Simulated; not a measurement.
# BSiGe (doublet): from a generated start to a stationary point

Where does this start of BSiGe (doublet) end when it is relaxed?

The runs use an electronic-structure code, Gaussian basis; UKS PBE0/def2-TZVP.

## (1) The system as given

3 atoms, charge 0, spin multiplicity 2.

Atoms are counted from 1 here; the program's logs count them from 0.

Bond lengths: Ge1–B2 1.880 Å, B2–Si3 1.848 Å. Angles: Ge1–B2–Si3 159.0°.

The start was built by rule and, where that kept it together, relaxed with GFN2-xTB. Sticks and bond lists go by distance. No spin-orbit coupling is included. 

## (2) Relaxation

Input file in.yaml:

```yaml
crystal:
  periodic: [false, false, false]
  atoms:
    - {symbol: Ge, position_ang: [-1.838496, -0.110432, -0.001460]}
    - {symbol: B, position_ang: [0.011404, 0.226534, 0.001889]}
    - {symbol: Si, position_ang: [1.827092, -0.116102, -0.000429]}
basis:
  gaussian: {orbitals: def2-TZVP}
magnetization: {spin_polarized: true, initial_magnetization: 1}
hamiltonian: {xc: pbe0}
relax: {f_tol: 0.004, max_steps: 80}
```

Launch:

```
$ dft run in.yaml --threads 1 --pin off --events-out ev --progress --plain --max-ram 2176MiB
```

Output:

```text
Functional definition: PBE0
  name "PBE0"
  cite "Adamo & Barone, J. Chem. Phys. 110, 6158 (1999) doi:10.1063/1.478522"
  cite "Perdew, Burke & Ernzerhof, Phys. Rev. Lett. 77, 3865 (1996) doi:10.1103/PhysRevLett.77.3865"
  parent pbe
  parameter a = 0.25
  parameter kappa = 0.804
  parameter beta = 0.06672455060314922
  exchange = (1 - a)*pbe_x(kappa = kappa, mu = beta*pi^2/3) + a*exact_x
  correlation = pbe_c(beta = beta)
838 factors; their error is unknown
mean field evaluation 1: about -65047.0470 eV, gradient 3.7e1 eV
mean field evaluation 2: about -65006.6019 eV, gradient 7.2e1 eV
mean field evaluation 4: about -65054.1296 eV, gradient 1.4e1 eV
mean field evaluation 8: about -65055.7751 eV, gradient 1.0e-1 eV
mean field evaluation 16: about -65056.2039 eV, gradient 1.1e0 eV
mean field evaluation 32: about -65056.4558 eV, gradient 5.5e-2 eV
mean field evaluation 64: about -65056.4593 eV, gradient 3.7e-7 eV
mean field evaluation 96: about -65056.3365 eV, gradient 9.0e-1 eV
mean field -65056.45927264 eV, -2390.7807814177 hartree, gradient 3.5e-10 eV, S^2 0.753929; 7 other end points of the search recorded, 0 dependent functions left out
the calculation of the forces begins
reference -65056.45929492 eV, -2390.7807822365 hartree; 26, 25 occupied and 90, 91 virtual orbitals, 838 factors
relax step   1: F+E_penalty+E_count = -65056.45927264 eV  Δ(F+E_penalty+E_count) = +0.000e0 eV  max|allowed force component| = 1.158e0 eV/Å  Δτ_max = 0.0000 Å  (530 SCF iters, accepted)
these checks for a lower state are left out or cut short: starts, cluster_reference, orbital_swaps, neighbouring_geometries, increment
838 factors; their error is unknown
mean field -65056.49246560 eV, -2390.7820012365 hartree, gradient 8.3e-6 eV, S^2 0.755302; 0 other end points of the search recorded, 0 dependent functions left out
the calculation of the forces begins
reference -65056.49248797 eV, -2390.7820020584 hartree; 26, 25 occupied and 90, 91 virtual orbitals, 838 factors
relax step   2: F+E_penalty+E_count = -65056.49246560 eV  Δ(F+E_penalty+E_count) = -3.319e-2 eV  max|allowed force component| = 3.614e-1 eV/Å  Δτ_max = 0.0254 Å  (77 SCF iters, accepted)
these checks for a lower state are left out or cut short: starts, cluster_reference, orbital_swaps, neighbouring_geometries, increment
838 factors; their error is unknown
mean field -65056.49988780 eV, -2390.7822739972 hartree, gradient 8.3e-6 eV, S^2 0.757046; 0 other end points of the search recorded, 0 dependent functions left out
the calculation of the forces begins
reference -65056.49991023 eV, -2390.7822748215 hartree; 26, 25 occupied and 90, 91 virtual orbitals, 838 factors
relax step   3: F+E_penalty+E_count = -65056.49988780 eV  Δ(F+E_penalty+E_count) = -7.422e-3 eV  max|allowed force component| = 7.330e-2 eV/Å  Δτ_max = 0.0272 Å  (78 SCF iters, accepted)
these checks for a lower state are left out or cut short: starts, cluster_reference, orbital_swaps, neighbouring_geometries, increment
838 factors; their error is unknown
mean field evaluation 128: about -65056.1643 eV, gradient 4.2e0 eV
mean field -65056.50861884 eV, -2390.7825948569 hartree, gradient 3.1e-7 eV, S^2 0.755253; 0 other end points of the search recorded, 0 dependent functions left out
the calculation of the forces begins
reference -65056.50864126 eV, -2390.7825956810 hartree; 26, 25 occupied and 90, 91 virtual orbitals, 838 factors
relax step   4: F+E_penalty+E_count = -65056.50861884 eV  Δ(F+E_penalty+E_count) = -8.731e-3 eV  max|allowed force component| = 1.153e-1 eV/Å  Δτ_max = 0.0573 Å  (136 SCF iters, accepted)
these checks for a lower state are left out or cut short: starts, cluster_reference, orbital_swaps, neighbouring_geometries, increment
838 factors; their error is unknown
mean field -65056.53462742 eV, -2390.7835506549 hartree, gradient 4.6e-6 eV, S^2 0.754413; 0 other end points of the search recorded, 0 dependent functions left out
the calculation of the forces begins
reference -65056.53464972 eV, -2390.7835514741 hartree; 26, 25 occupied and 90, 91 virtual orbitals, 838 factors
relax step   5: F+E_penalty+E_count = -65056.53462742 eV  Δ(F+E_penalty+E_count) = -2.601e-2 eV  max|allowed force component| = 1.574e-1 eV/Å  Δτ_max = 0.1093 Å  (77 SCF iters, accepted)
these checks for a lower state are left out or cut short: starts, cluster_reference, orbital_swaps, neighbouring_geometries, increment
838 factors; their error is unknown
mean field evaluation 160: about -65056.5785 eV, gradient 3.9e-4 eV
mean field -65056.57851682 eV, -2390.7851635604 hartree, gradient 7.8e-6 eV, S^2 0.754643; 0 other end points of the search recorded, 0 dependent functions left out
the calculation of the forces begins
reference -65056.57853920 eV, -2390.7851643830 hartree; 26, 25 occupied and 90, 91 virtual orbitals, 838 factors
relax step   6: F+E_penalty+E_count = -65056.57851682 eV  Δ(F+E_penalty+E_count) = -4.389e-2 eV  max|allowed force component| = 6.972e-1 eV/Å  Δτ_max = 0.1951 Å  (72 SCF iters, accepted)
these checks for a lower state are left out or cut short: starts, cluster_reference, orbital_swaps, neighbouring_geometries, increment
838 factors; their error is unknown
mean field evaluation 192: about -65056.6333 eV, gradient 1.3e-5 eV
mean field -65056.63332366 eV, -2390.7871776747 hartree, gradient 4.9e-6 eV, S^2 0.774791; 1 other end points of the search recorded, 0 dependent functions left out
the calculation of the forces begins
reference -65056.63334556 eV, -2390.7871784795 hartree; 26, 25 occupied and 90, 91 virtual orbitals, 838 factors
relax step   7: F+E_penalty+E_count = -65056.63332366 eV  Δ(F+E_penalty+E_count) = -5.481e-2 eV  max|allowed force component| = 1.841e0 eV/Å  Δτ_max = 0.1962 Å  (162 SCF iters, accepted)
these checks for a lower state are left out or cut short: starts, cluster_reference, orbital_swaps, neighbouring_geometries, increment
838 factors; their error is unknown
mean field -65056.93961039 eV, -2390.7984335043 hartree, gradient 1.0e-5 eV, S^2 0.763472; 0 other end points of the search recorded, 0 dependent functions left out
the calculation of the forces begins
reference -65056.93963183 eV, -2390.7984342923 hartree; 26, 25 occupied and 90, 91 virtual orbitals, 838 factors
relax step   8: F+E_penalty+E_count = -65056.93961039 eV  Δ(F+E_penalty+E_count) = -3.063e-1 eV  max|allowed force component| = 1.600e0 eV/Å  Δτ_max = 0.0973 Å  (88 SCF iters, accepted)
these checks for a lower state are left out or cut short: starts, cluster_reference, orbital_swaps, neighbouring_geometries, increment
838 factors; their error is unknown
mean field -65057.16512408 eV, -2390.8067209797 hartree, gradient 1.9e-5 eV, S^2 0.765739; 0 other end points of the search recorded, 0 dependent functions left out
the calculation of the forces begins
reference -65057.16514527 eV, -2390.8067217585 hartree; 26, 25 occupied and 90, 91 virtual orbitals, 838 factors
relax step   9: F+E_penalty+E_count = -65057.16512408 eV  Δ(F+E_penalty+E_count) = -2.255e-1 eV  max|allowed force component| = 9.969e-1 eV/Å  Δτ_max = 0.1462 Å  (63 SCF iters, accepted)
these checks for a lower state are left out or cut short: starts, cluster_reference, orbital_swaps, neighbouring_geometries, increment
838 factors; their error is unknown
mean field evaluation 224: about -65057.2062 eV, gradient 1.7e-3 eV
mean field -65057.20617259 eV, -2390.8082294844 hartree, gradient 2.2e-5 eV, S^2 0.772729; 0 other end points of the search recorded, 0 dependent functions left out
the calculation of the forces begins
reference -65057.20619382 eV, -2390.8082302648 hartree; 26, 25 occupied and 90, 91 virtual orbitals, 838 factors
relax step  10: F+E_penalty+E_count = -65057.20617259 eV  Δ(F+E_penalty+E_count) = -4.105e-2 eV  max|allowed force component| = 2.411e-1 eV/Å  Δτ_max = 0.0429 Å  (75 SCF iters, accepted)
these checks for a lower state are left out or cut short: starts, cluster_reference, orbital_swaps, neighbouring_geometries, increment
838 factors; their error is unknown
mean field -65057.21179324 eV, -2390.8084360397 hartree, gradient 2.1e-5 eV, S^2 0.785594; 0 other end points of the search recorded, 0 dependent functions left out
the calculation of the forces begins
reference -65057.21181452 eV, -2390.8084368218 hartree; 26, 25 occupied and 90, 91 virtual orbitals, 838 factors
relax step  11: F+E_penalty+E_count = -65057.21179324 eV  Δ(F+E_penalty+E_count) = -5.621e-3 eV  max|allowed force component| = 9.523e-2 eV/Å  Δτ_max = 0.0320 Å  (76 SCF iters, accepted)
these checks for a lower state are left out or cut short: starts, cluster_reference, orbital_swaps, neighbouring_geometries, increment
838 factors; their error is unknown
mean field -65057.21242366 eV, -2390.8084592072 hartree, gradient 1.6e-5 eV, S^2 0.782246; 0 other end points of the search recorded, 0 dependent functions left out
the calculation of the forces begins
reference -65057.21244493 eV, -2390.8084599889 hartree; 26, 25 occupied and 90, 91 virtual orbitals, 838 factors
relax step  12: F+E_penalty+E_count = -65057.21242366 eV  Δ(F+E_penalty+E_count) = -6.304e-4 eV  max|allowed force component| = 4.966e-3 eV/Å  Δτ_max = 0.0079 Å  (75 SCF iters, accepted)
these checks for a lower state are left out or cut short: starts, cluster_reference, orbital_swaps, neighbouring_geometries, increment
838 factors; their error is unknown
mean field -65057.21242409 eV, -2390.8084592229 hartree, gradient 2.8e-5 eV, S^2 0.782452; 0 other end points of the search recorded, 0 dependent functions left out
the calculation of the forces begins
reference -65057.21244536 eV, -2390.8084600047 hartree; 26, 25 occupied and 90, 91 virtual orbitals, 838 factors
relax step  13: F+E_penalty+E_count = -65057.21242409 eV  Δ(F+E_penalty+E_count) = -4.268e-7 eV  max|allowed force component| = 3.636e-3 eV/Å  Δτ_max = 0.0004 Å  (60 SCF iters, accepted)
838 factors; their error is unknown
mean field evaluation 256: about -65056.8973 eV, gradient 5.5e-1 eV
mean field evaluation 288: about -65056.6362 eV, gradient 3.5e0 eV
mean field -65057.21242409 eV, -2390.8084592229 hartree, gradient 2.8e-5 eV, S^2 0.782452; 7 other end points of the search recorded, 0 dependent functions left out
the calculation of the forces begins
reference -65057.21244536 eV, -2390.8084600047 hartree; 26, 25 occupied and 90, 91 virtual orbitals, 838 factors
Total energy: -65057.21244536 eV, -2390.8084600047 hartree
Atom 0 at    -1.270970    -0.470089    -0.004287 Å, force     0.000445     0.000822     0.000007 eV/Å
Atom 1 at     0.046715     0.939432     0.007833 Å, force     0.001582    -0.003636    -0.000030 eV/Å
Atom 2 at     1.224255    -0.469343    -0.003547 Å, force    -0.002027     0.002814     0.000023 eV/Å
Dipole moment:    -0.039627    -0.203908    -0.001709 e Å
```

Wall time 2.2 min (1 thread of Intel Xeon 6975P-C, shared host); peak memory 0.42 GiB.

Relaxation path:

| step | energy from step 1 (eV) | largest force component (eV/Å) |
| --- | --- | --- |
| 1 | 0.0000 | 1.1575 |
| 2 | -0.0332 | 0.3614 |
| 3 | -0.0406 | 0.0733 |
| 4 | -0.0493 | 0.1153 |
| 5 | -0.0754 | 0.1574 |
| 6 | -0.1192 | 0.6972 |
| 7 | -0.1741 | 1.8412 |
| 8 | -0.4803 | 1.6003 |
| 9 | -0.7059 | 0.9969 |
| 10 | -0.7469 | 0.2411 |
| 11 | -0.7525 | 0.0952 |
| 12 | -0.7532 | 0.0050 |
| 13 | -0.7532 | 0.0036 |

Bond lengths before and after, largest changes first:

| bond | before (Å) | after (Å) | change (Å) |
| --- | --- | --- | --- |
| Ge1–Si3 | 3.666 | 2.495 | -1.170 |
| Ge1–B2 | 1.880 | 1.930 | +0.049 |
| B2–Si3 | 1.848 | 1.836 | -0.012 |

Mulliken charges at the end point, from the report:

| atom | value (e) |
| --- | --- |
| Ge1 | 0.07 |
| B2 | -0.02 |
| Si3 | -0.05 |

At the end: Bond lengths: Ge1–B2 1.930 Å, Ge1–Si3 2.495 Å, B2–Si3 1.836 Å. Angles: B2–Ge1–Si3 46.9°, Ge1–B2–Si3 83.0°, Ge1–Si3–B2 50.1°.

## (3) What came out

| quantity | value |
| --- | --- |
| steps | 13 |
| energy gained | 0.753 eV |
| shift from the start (rms) | 0.695 Å |
| total energy | -65057.2124 eV |
| dipole moment | 1.00 D |
| ⟨S²⟩ | 0.782 |

By distance, Ge1–Si3 formed. Ge1–Si3 went from 3.666 to 2.495 Å. No vibrations were run, so this is a stationary point, not a proven minimum, and this spin need not be the ground state's.
